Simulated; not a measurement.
# H4INSi: one molecule under many settings

Aim: run H4INSi under a spread of inputs, and see what each costs and gives.

Method: the settings change from run to run; program: unnamed code, Gaussian basis.

## (1) The geometry

An earlier PBE0-D4 in a triple-zeta def2 set relaxation fixed the geometry. I takes a core potential in def2 sets; no spin-orbit term is included.

SMILES `N[SiH2]I`, 7 atoms, charge 0, spin multiplicity 1.

Atoms are counted from 1 here; the program's logs count them from 0.

Bond lengths: N1–Si2 1.704 Å, N1–H4 1.008 Å, N1–H5 1.008 Å, Si2–I3 2.468 Å, Si2–H6 1.478 Å, Si2–H7 1.478 Å. Angles: Si2–N1–H4 119.5°, Si2–N1–H5 119.5°, H4–N1–H5 110.8°, N1–Si2–I3 115.5°, N1–Si2–H6 108.7°, N1–Si2–H7 108.7°, I3–Si2–H6 105.5°, I3–Si2–H7 105.5°, H6–Si2–H7 113.1°.

## (2) CCSD(T)/def2-TZVP

Options: a grid of angular degree 11, 4 DIIS vectors, the search for lower states set to light.

Contents of in.yaml:

```yaml
crystal:
  periodic: [false, false, false]
  atoms:
    - {symbol: N, position_ang: [-0.856471, 0.271571, -0.690247]}
    - {symbol: Si, position_ang: [0.555197, 0.132878, 0.254262]}
    - {symbol: I, position_ang: [0.783038, -1.974201, 1.519773]}
    - {symbol: H, position_ang: [-0.954909, -0.288915, -1.522469]}
    - {symbol: H, position_ang: [-1.747870, 0.397735, -0.236465]}
    - {symbol: H, position_ang: [0.551884, 1.206704, 1.270448]}
    - {symbol: H, position_ang: [1.730530, 0.186129, -0.641004]}
basis:
  gaussian: {orbitals: def2-TZVP, final_grid: {core_spheres: 5, valence_spheres: 4, degree: 11}}
hamiltonian: {xc: {name: HF}}
correlation: {method: ccsd_t, diis_vectors: 4}
scf: {lower_state_search: light}
```

Run with:

```bash
$ dft run in.yaml --threads 2 --pin off --events-out ev --progress --plain --max-ram 4352MiB
```

The log of the run:

```text
Functional definition: HF
  name "HF"
  cite "Fock, Z. Phys. 61, 126 (1930) doi:10.1007/BF01340294"
  parent pbe
  exchange = exact_x
  correlation = 0
1093 factors; integrals over basis functions are off by at most 1.3e-3 eV
mean field evaluation 1: about -17480.2785 eV, gradient 3.3e1 eV
mean field evaluation 2: about -17480.3577 eV, gradient 3.3e1 eV
mean field evaluation 4: about -17482.7712 eV, gradient 2.7e0 eV
mean field evaluation 8: about -17482.8023 eV, gradient 1.7e-1 eV
mean field evaluation 16: about -17482.0220 eV, gradient 1.8e1 eV
mean field -17482.80240257 eV, -642.4811380252 hartree, gradient 1.8e-6 eV, S^2 0.000000; 0 other end points of the search recorded, 0 dependent functions left out
10 core orbitals not correlated: weight in the atoms' cores, before any rotation towards them, 1.000 or more for the frozen orbitals, at most 0.000 for the correlated occupied ones
reference -17482.80240257 eV, -642.4811380252 hartree; 15, 15 occupied and 117, 117 virtual orbitals, 1093 factors
second order -22.42634784 eV of doubles, -0.00000000 eV of singles
cycle   1  -21.72283329 eV  change    7.0e-1 eV  update   8.9e-2
cycle   2  -22.27374462 eV  change   -5.5e-1 eV  update   2.4e-2
cycle   3  -22.32739307 eV  change   -5.4e-2 eV  update   1.1e-2
cycle   4  -22.31090002 eV  change    1.6e-2 eV  update   2.6e-3
cycle   5  -22.31210001 eV  change   -1.2e-3 eV  update   1.4e-3
cycle   6  -22.31231620 eV  change   -2.2e-4 eV  update   3.8e-4
cycle   7  -22.31202364 eV  change    2.9e-4 eV  update   1.7e-4
cycle   8  -22.31227756 eV  change   -2.5e-4 eV  update   6.1e-5
cycle   9  -22.31230877 eV  change   -3.1e-5 eV  update   2.2e-5
cycle  10  -22.31233518 eV  change   -2.6e-5 eV  update   7.1e-6
perturbative correction -0.61557569 eV, -0.0226219893 hartree
Total energy: -17505.73031344 eV, -643.3237232087 hartree
```

Wall time 28 s (2 threads of Arm Neoverse V1, shared host); peak memory 0.92 GiB.

T1 0.009.

## (3) PBE-QIDH/STO-3G

in.yaml: that of step 2 with these lines changed.

```diff
@@ -11,5 +11,4 @@
 basis:
-  gaussian: {orbitals: def2-TZVP, final_grid: {core_spheres: 5, valence_spheres: 4, degree: 11}}
-hamiltonian: {xc: {name: HF}}
-correlation: {method: ccsd_t, diis_vectors: 4}
-scf: {lower_state_search: light}
+  gaussian: {orbitals: STO-3G}
+hamiltonian: {xc: {name: PBE-QIDH}}
+output: {forces: true}
```

Same command.

The log of the run, cut to the lines that bear on the results:

```text
Functional definition: PBE-QIDH
  name "PBE-QIDH"
  cite "Brémond, Sancho-García, Pérez-Jiménez & Adamo, J. Chem. Phys. 141, 031101 (2014) doi:10.1063/1.4890314"
  cite "Perdew, Burke & Ernzerhof, Phys. Rev. Lett. 77, 3865 (1996) doi:10.1103/PhysRevLett.77.3865"
[...]
498 factors; integrals over basis functions are off by at most 2.6e-5 eV
[...]
mean field -195771.20931292 eV, -7194.4592437580 hartree, gradient 1.3e-6 eV, S^2 0.000000; 0 other end points of the search recorded, 0 dependent functions left out
24 core orbitals not correlated: weight in the atoms' cores, before any rotation towards them, 1.000 or more for the frozen orbitals, at most 0.000 for the correlated occupied ones
reference -195771.20931928 eV, -7194.4592439918 hartree; 15, 15 occupied and 6, 6 virtual orbitals, 498 factors
second order -2.77803043 eV of doubles, -0.00000000 eV of singles
[...]
Total energy: -195772.13532942 eV, -7194.4932742369 hartree
Atom 0 at    -0.856471     0.271571    -0.690247 Å, force     0.997006     0.671034     0.256460 eV/Å
Atom 1 at     0.555197     0.132878     0.254262 Å, force     1.010472     0.580499     0.313169 eV/Å
Atom 2 at     0.783038    -1.974201     1.519773 Å, force    -0.040467     0.026213    -0.038945 eV/Å
Atom 3 at    -0.954909    -0.288915    -1.522469 Å, force    -0.161534    -0.640994    -0.809969 eV/Å
Atom 4 at    -1.747870     0.397735    -0.236465 Å, force    -0.941058     0.033999     0.454205 eV/Å
Atom 5 at     0.551884     1.206704     1.270448 Å, force     0.017492    -0.724770    -0.816747 eV/Å
Atom 6 at     1.730530     0.186129    -0.641004 Å, force    -0.881910     0.054020     0.641827 eV/Å
Dipole moment:    -0.228900     0.388546    -0.348595 e Å
```

It took 1.9 s on 2 threads of Arm Neoverse V1, shared host.

Largest force 1.229 eV/Å, dipole 2.74 D.

## (4) PBE-QIDH/ANO-RCC-VTZP

Set apart from the defaults: charge -1, multiplicity 2, coordinates scaled by 1.25, a point charge of 1.00 e beside it.

Contents of in.yaml:

```yaml
crystal:
  periodic: [false, false, false]
  atoms:
    - {symbol: N, position_ang: [-1.070589, 0.339463, -0.862808]}
    - {symbol: Si, position_ang: [0.693996, 0.166098, 0.317828]}
    - {symbol: I, position_ang: [0.978798, -2.467751, 1.899716]}
    - {symbol: H, position_ang: [-1.193636, -0.361144, -1.903086]}
    - {symbol: H, position_ang: [-2.184837, 0.497169, -0.295581]}
    - {symbol: H, position_ang: [0.689856, 1.508380, 1.588060]}
    - {symbol: H, position_ang: [2.163162, 0.232661, -0.801255]}
basis:
  gaussian: {orbitals: ANO-RCC-VTZP, point_charges: [{charge: 1.00, position_ang: [6.132, -0.975, 0.018]}]}
total_charge: -1
magnetization: {spin_polarized: true, initial_magnetization: 1}
hamiltonian: {xc: {name: PBE-QIDH}}
```

The command is unchanged.

The log of the run, cut to the lines that bear on the results:

```text
Functional definition: PBE-QIDH
  name "PBE-QIDH"
  cite "Brémond, Sancho-García, Pérez-Jiménez & Adamo, J. Chem. Phys. 141, 031101 (2014) doi:10.1063/1.4890314"
  cite "Perdew, Burke & Ernzerhof, Phys. Rev. Lett. 77, 3865 (1996) doi:10.1103/PhysRevLett.77.3865"
[...]
1283 factors; integrals over basis functions are off by at most 1.2e-3 eV
[...]
mean field -203034.50417041 eV, -7461.3804065329 hartree, gradient 7.5e-6 eV, S^2 0.777318; 0 other end points of the search recorded, 0 dependent functions left out
24 core orbitals not correlated: weight in the atoms' cores, before any rotation towards them, 1.000 or more for the frozen orbitals, at most 0.000 for the correlated occupied ones
reference -203034.50419520 eV, -7461.3804074439 hartree; 16, 15 occupied and 148, 149 virtual orbitals, 1283 factors
second order -29.87569561 eV of doubles, -0.00000000 eV of singles
Total energy: -203044.46276041 eV, -7461.7463779649 hartree
Relativity: scalar
```

It took 27 s on 2 threads of Arm Neoverse V1, shared host; peak memory 0.73 GiB.

⟨S²⟩ 0.777.

## (5) wPBEh/def2-TZVPD

This run has charge -1, multiplicity 2.

Contents of in.yaml:

```yaml
crystal:
  periodic: [false, false, false]
  atoms:
    - {symbol: N, position_ang: [-0.856471, 0.271571, -0.690247]}
    - {symbol: Si, position_ang: [0.555197, 0.132878, 0.254262]}
    - {symbol: I, position_ang: [0.783038, -1.974201, 1.519773]}
    - {symbol: H, position_ang: [-0.954909, -0.288915, -1.522469]}
    - {symbol: H, position_ang: [-1.747870, 0.397735, -0.236465]}
    - {symbol: H, position_ang: [0.551884, 1.206704, 1.270448]}
    - {symbol: H, position_ang: [1.730530, 0.186129, -0.641004]}
basis:
  gaussian: {orbitals: def2-TZVPD}
total_charge: -1
magnetization: {spin_polarized: true, initial_magnetization: 1}
hamiltonian: {xc: {name: wPBEh}}
output: {forces: true}
```

Same command.

The log of the run, cut to the lines that bear on the results:

```text
Functional definition: wPBEh
  name "wPBEh"
  cite "Heyd, Scuseria & Ernzerhof, J. Chem. Phys. 118, 8207 (2003) doi:10.1063/1.1564060"
  cite "Krukau, Vydrov, Izmaylov & Scuseria, J. Chem. Phys. 125, 224106 (2006) doi:10.1063/1.2404663"
  cite "Heyd & Scuseria, J. Chem. Phys. 120, 7274 (2004) doi:10.1063/1.1668634"
  cite "Ernzerhof & Perdew, J. Chem. Phys. 109, 3313 (1998) doi:10.1063/1.476928"
  cite "Perdew, Burke & Ernzerhof, Phys. Rev. Lett. 77, 3865 (1996) doi:10.1103/PhysRevLett.77.3865"
  parent pbe
[...]
1138 factors; their error is unknown
130 factors; integrals over basis functions are off by at most 2.0e-5 eV
[...]
mean field -17531.76081756 eV, -644.2803265911 hartree, gradient 9.9e-6 eV, S^2 0.750896; 10 other end points of the search recorded, 0 dependent functions left out
[...]
reference -17531.76087066 eV, -644.2803285423 hartree; 26, 25 occupied and 149, 150 virtual orbitals, 1138 factors
Total energy: -17531.76087066 eV, -644.2803285423 hartree
Atom 0 at    -0.856471     0.271571    -0.690247 Å, force    -0.398749     0.218315    -0.362454 eV/Å
Atom 1 at     0.555197     0.132878     0.254262 Å, force     0.448486     0.202722     0.168336 eV/Å
Atom 2 at     0.783038    -1.974201     1.519773 Å, force    -0.032886    -0.823603     0.419462 eV/Å
Atom 3 at    -0.954909    -0.288915    -1.522469 Å, force     0.001157    -0.070970    -0.005203 eV/Å
Atom 4 at    -1.747870     0.397735    -0.236465 Å, force    -0.031299    -0.042874     0.047410 eV/Å
Atom 5 at     0.551884     1.206704     1.270448 Å, force    -0.075419     0.329260    -0.000684 eV/Å
Atom 6 at     1.730530     0.186129    -0.641004 Å, force     0.088709     0.187150    -0.266866 eV/Å
Dipole moment:    -0.495716     1.272857    -0.985276 e Å
```

It took 46 s on 2 threads of Arm Neoverse V1, shared host; peak memory 0.76 GiB.

Largest force 0.925 eV/Å, ⟨S²⟩ 0.751.

## (6) RPBE/ANO-RCC-VTZP

Set apart from the defaults: high accuracy.

in.yaml: that of step 5 with these lines changed.

```diff
@@ -11,6 +11,4 @@
 basis:
-  gaussian: {orbitals: def2-TZVPD}
-total_charge: -1
-magnetization: {spin_polarized: true, initial_magnetization: 1}
-hamiltonian: {xc: {name: wPBEh}}
-output: {forces: true}
+  gaussian: {orbitals: ANO-RCC-VTZP}
+hamiltonian: {xc: {name: RPBE}}
+accuracy: high
```

The command is unchanged.

The log of the run:

```text
Functional definition: RPBE
  name "RPBE"
  cite "Hammer, Hansen & Nørskov, Phys. Rev. B 59, 7413 (1999) doi:10.1103/PhysRevB.59.7413"
  cite "Perdew, Burke & Ernzerhof, Phys. Rev. Lett. 77, 3865 (1996) doi:10.1103/PhysRevLett.77.3865"
  parameter kappa = 0.804
  parameter beta = 0.06672455060314922
  exchange = rpbe_x(kappa = kappa, mu = beta*pi^2/3)
  correlation = pbe_c(beta = beta)
3397 factors; integrals over basis functions are off by at most 5.0e-9 eV
mean field evaluation 1: about -203067.7500 eV, gradient 7.0e1 eV
mean field evaluation 2: about -203017.2285 eV, gradient 1.4e2 eV
mean field evaluation 4: about -203077.1221 eV, gradient 1.2e1 eV
mean field evaluation 8: about -203077.3463 eV, gradient 5.0e-1 eV
mean field evaluation 16: about -203077.3467 eV, gradient 7.2e-6 eV
mean field -203077.34671651 eV, -7462.9548410622 hartree, gradient 8.2e-8 eV, S^2 0.000000; 0 other end points of the search recorded, 0 dependent functions left out
reference -203077.34672264 eV, -7462.9548412874 hartree; 39, 39 occupied and 149, 149 virtual orbitals, 3397 factors
Total energy: -203077.34672264 eV, -7462.9548412874 hartree
Relativity: scalar
```

It took 1.7 min on 2 threads of Arm Neoverse V1, shared host; peak memory 0.93 GiB.

## (7) B97/def2-mTZVP

Set apart from the defaults: the search for lower states set to off.

in.yaml: that of step 6 with these lines changed.

```diff
@@ -11,4 +11,5 @@
 basis:
-  gaussian: {orbitals: ANO-RCC-VTZP}
-hamiltonian: {xc: {name: RPBE}}
-accuracy: high
+  gaussian: {orbitals: def2-mTZVP}
+hamiltonian: {xc: {name: B97}}
+scf: {lower_state_search: off}
+output: {forces: true}
```

The command is unchanged.

The log of the run, cut to the lines that bear on the results:

```text
Functional definition: B97
  name "B97"
  cite "Becke, J. Chem. Phys. 107, 8554 (1997) doi:10.1063/1.475007"
[...]
      + integral(e_c_pw_opposite_spin*poly(b97_u_opposite, cos0, cos1, cos2))
[...]
816 factors; integrals over basis functions are off by at most 1.0e-3 eV
[...]
mean field -17533.04951932 eV, -644.3276855071 hartree, gradient 1.1e-6 eV, S^2 0.000000; 0 other end points of the search recorded, 0 dependent functions left out
[...]
reference -17533.04954254 eV, -644.3276863604 hartree; 25, 25 occupied and 64, 64 virtual orbitals, 816 factors
Total energy: -17533.04954254 eV, -644.3276863604 hartree
Atom 0 at    -0.856471     0.271571    -0.690247 Å, force    -0.076888     0.146839    -0.125825 eV/Å
Atom 1 at     0.555197     0.132878     0.254262 Å, force     0.305682     0.235906     0.062556 eV/Å
Atom 2 at     0.783038    -1.974201     1.519773 Å, force     0.051144    -0.330311     0.207899 eV/Å
Atom 3 at    -0.954909    -0.288915    -1.522469 Å, force    -0.063489    -0.098628    -0.166382 eV/Å
Atom 4 at    -1.747870     0.397735    -0.236465 Å, force    -0.196724     0.016730     0.049667 eV/Å
Atom 5 at     0.551884     1.206704     1.270448 Å, force    -0.003691     0.009387    -0.023959 eV/Å
Atom 6 at     1.730530     0.186129    -0.641004 Å, force    -0.016033     0.020078    -0.003956 eV/Å
Dipole moment:    -0.306082     0.165912    -0.277317 e Å
Checks for a lower state left out: stability, starts, cluster_reference, orbital_swaps, neighbouring_geometries, increment
```

It took 2.9 s on 2 threads of Arm Neoverse V1, shared host.

Largest force 0.394 eV/Å, dipole 2.14 D.

## (8) B97/def2-mTZVPP

This run has atoms shaken by 0.08 Å.

Contents of in.yaml:

```yaml
crystal:
  periodic: [false, false, false]
  atoms:
    - {symbol: N, position_ang: [-0.857475, 0.330617, -0.804388]}
    - {symbol: Si, position_ang: [0.419102, 0.119719, 0.226106]}
    - {symbol: I, position_ang: [0.793302, -1.893893, 1.325292]}
    - {symbol: H, position_ang: [-0.832183, -0.198430, -1.586385]}
    - {symbol: H, position_ang: [-1.877631, 0.416443, -0.242099]}
    - {symbol: H, position_ang: [0.538824, 1.244007, 1.317560]}
    - {symbol: H, position_ang: [1.678543, 0.235891, -0.754417]}
basis:
  gaussian: {orbitals: def2-mTZVPP}
hamiltonian: {xc: {name: B97}}
output: {forces: true}
```

The command is unchanged.

The log of the run, cut to the lines that bear on the results:

```text
Functional definition: B97
  name "B97"
  cite "Becke, J. Chem. Phys. 107, 8554 (1997) doi:10.1063/1.475007"
[...]
      + integral(e_c_pw_opposite_spin*poly(b97_u_opposite, cos0, cos1, cos2))
991 factors; integrals over basis functions are off by at most 1.4e-3 eV
[...]
mean field -17532.28422820 eV, -644.2995615772 hartree, gradient 1.7e-5 eV, S^2 0.000000; 0 other end points of the search recorded, 0 dependent functions left out
[...]
reference -17532.28424978 eV, -644.2995623703 hartree; 25, 25 occupied and 82, 82 virtual orbitals, 991 factors
Total energy: -17532.28424978 eV, -644.2995623703 hartree
Atom 0 at    -0.857475     0.330617    -0.804388 Å, force    -4.994918     2.853555     4.753798 eV/Å
Atom 1 at     0.419102     0.119719     0.226106 Å, force     3.650146     2.978438    -0.159745 eV/Å
Atom 2 at     0.793302    -1.893893     1.325292 Å, force     0.138092    -2.097388     1.182037 eV/Å
Atom 3 at    -0.832183    -0.198430    -1.586385 Å, force    -0.684489    -2.107402    -3.190409 eV/Å
Atom 4 at    -1.877631     0.416443    -0.242099 Å, force     3.483224    -0.584268    -2.650835 eV/Å
Atom 5 at     0.538824     1.244007     1.317560 Å, force    -0.394260    -0.964890    -0.979874 eV/Å
Atom 6 at     1.678543     0.235891    -0.754417 Å, force    -1.197795    -0.078045     1.045029 eV/Å
Dipole moment:    -0.382247     0.042302    -0.160350 e Å
```

Wall time 4.8 s (2 threads of Arm Neoverse V1, shared host).

Largest force 7.463 eV/Å, dipole 2.00 D.

## (9) BHLYP/def2-TZVPP

This run has unrestricted orbitals, finite nuclei, a point charge of 0.50 e beside it, D3(BJ) with three-body dispersion, the search for lower states set to full.

Contents of in.yaml:

```yaml
crystal:
  periodic: [false, false, false]
  atoms:
    - {symbol: N, position_ang: [-0.856471, 0.271571, -0.690247]}
    - {symbol: Si, position_ang: [0.555197, 0.132878, 0.254262]}
    - {symbol: I, position_ang: [0.783038, -1.974201, 1.519773]}
    - {symbol: H, position_ang: [-0.954909, -0.288915, -1.522469]}
    - {symbol: H, position_ang: [-1.747870, 0.397735, -0.236465]}
    - {symbol: H, position_ang: [0.551884, 1.206704, 1.270448]}
    - {symbol: H, position_ang: [1.730530, 0.186129, -0.641004]}
basis:
  gaussian: {orbitals: def2-TZVPP, nuclear_model: gaussian, point_charges: [{charge: 0.50, position_ang: [5.499, 0.269, 0.252]}]}
magnetization: {spin_polarized: true, initial_magnetization: 0}
hamiltonian: {xc: {name: BHLYP}, dispersion: d3bjatm}
scf: {lower_state_search: full}
output: {forces: true}
```

The command is unchanged.

The log of the run, cut to the lines that bear on the results:

```text
Functional definition: BHLYP
  name "BHLYP"
  cite "Becke, J. Chem. Phys. 98, 1372 (1993) doi:10.1063/1.464304"
  cite "Becke, Phys. Rev. A 38, 3098 (1988) doi:10.1103/PhysRevA.38.3098"
  cite "Lee, Yang & Parr, Phys. Rev. B 37, 785 (1988) doi:10.1103/PhysRevB.37.785"
[...]
1181 factors; their error is unknown
[...]
mean field -17534.60974065 eV, -644.3850225837 hartree, gradient 1.3e-5 eV, S^2 0.000000; 0 other end points of the search recorded, 0 dependent functions left out
[...]
reference -17534.60990291 eV, -644.3850285463 hartree; 25, 25 occupied and 154, 154 virtual orbitals, 1181 factors
Total energy: -17534.86305644 eV, -644.3943317670 hartree
Atom 0 at    -0.856471     0.271571    -0.690247 Å, force     0.038604    -0.272112     0.079763 eV/Å
Atom 1 at     0.555197     0.132878     0.254262 Å, force    -0.332048     0.254922    -0.116199 eV/Å
Atom 2 at     0.783038    -1.974201     1.519773 Å, force     0.057226     0.039242    -0.036590 eV/Å
Atom 3 at    -0.954909    -0.288915    -1.522469 Å, force    -0.001169     0.231410     0.313400 eV/Å
Atom 4 at    -1.747870     0.397735    -0.236465 Å, force     0.333162    -0.031699    -0.192677 eV/Å
Atom 5 at     0.551884     1.206704     1.270448 Å, force     0.067011    -0.211978    -0.211006 eV/Å
Atom 6 at     1.730530     0.186129    -0.641004 Å, force    -0.144818     0.008928     0.155310 eV/Å
Dipole moment:    -0.420679     0.149967    -0.254870 e Å
```

Run time: 7 s. Hardware: 2 threads of Arm Neoverse V1, shared host; peak memory 0.5 GiB.

Largest force 0.434 eV/Å, dipole 2.47 D, ⟨S²⟩ 0.000.

## (10) SPW92/STO-3G

Set apart from the defaults: charge +1, multiplicity 2, high accuracy.

in.yaml: that of step 9 with these lines changed.

```diff
@@ -11,6 +11,6 @@
 basis:
-  gaussian: {orbitals: def2-TZVPP, nuclear_model: gaussian, point_charges: [{charge: 0.50, position_ang: [5.499, 0.269, 0.252]}]}
-magnetization: {spin_polarized: true, initial_magnetization: 0}
-hamiltonian: {xc: {name: BHLYP}, dispersion: d3bjatm}
-scf: {lower_state_search: full}
-output: {forces: true}
+  gaussian: {orbitals: STO-3G}
+total_charge: 1
+magnetization: {spin_polarized: true, initial_magnetization: 1}
+hamiltonian: {xc: {name: SPW92}}
+accuracy: high
```

The command is unchanged.

The log of the run, cut to the lines that bear on the results:

```text
Functional definition: SPW92
  name "SPW92"
  cite "Dirac, Proc. Camb. Phil. Soc. 26, 376 (1930) doi:10.1017/S0305004100016108"
  cite "Slater, Phys. Rev. 81, 385 (1951) doi:10.1103/PhysRev.81.385"
  cite "Perdew & Wang, Phys. Rev. B 45, 13244 (1992) doi:10.1103/PhysRevB.45.13244"
[...]
705 factors; integrals over basis functions are off by at most 5.8e-9 eV
[...]
mean field -195578.40905628 eV, -7187.3739650114 hartree, gradient 1.7e-8 eV, S^2 0.751818; 8 other end points of the search recorded, 0 dependent functions left out
reference -195578.40905852 eV, -7187.3739650937 hartree; 39, 38 occupied and 6, 7 virtual orbitals, 705 factors
Total energy: -195578.40905852 eV, -7187.3739650937 hartree
```

Wall time 4.2 s (2 threads of Arm Neoverse V1, shared host).

⟨S²⟩ 0.752.

## (11) The runs in one table

```tsv
level	charge	multiplicity	geometry	functions	energy (eV)	time
CCSD(T)/def2-TZVP	0	1	relaxed	142	-17505.730	28 s
PBE-QIDH/STO-3G	0	1	relaxed	45	-195772.135	1.9 s
PBE-QIDH/ANO-RCC-VTZP	-1	2	scaled, point charge	188	-203044.463	27 s
wPBEh/def2-TZVPD	-1	2	relaxed	175	-17531.761	46 s
RPBE/ANO-RCC-VTZP	0	1	relaxed	188	-203077.347	1.7 min
B97/def2-mTZVP	0	1	relaxed	89	-17533.050	2.9 s
B97/def2-mTZVPP	0	1	shaken	107	-17532.284	4.8 s
BHLYP/def2-TZVPP	0	1	relaxed, point charge	179	-17534.863	7 s
SPW92/STO-3G	1	2	relaxed	45	-195578.409	4.2 s
```

## (12) Summary of results

| quantity | value |
| --- | --- |
| runs | 9 |
| quickest | PBE-QIDH/STO-3G, 1.9 s |
| slowest | RPBE/ANO-RCC-VTZP, 1.7 min |
| spread of total energies, same state and geometry | 185571.6 eV |
| dipole, same state and geometry | 2.14 to 2.74 D |

**Reading.** RPBE/ANO-RCC-VTZP took 53 times as long as PBE-QIDH/STO-3G. The jobs differ in tasks and options as well as level. The totals spread over 185572 eV; they can't be compared across methods or bases. Some of these runs are scalar-relativistic and others not, which shifts the totals of all-electron atoms past neon by eV; core potentials, where a basis has them, take the core out of the total altogether. At the PBE0-D4/def2-TZVP geometry and in the same state, runs without warnings or point charges leave forces up to 1.23 eV/Å (PBE-QIDH/STO-3G), against 7.5 eV/Å where the atoms were moved.
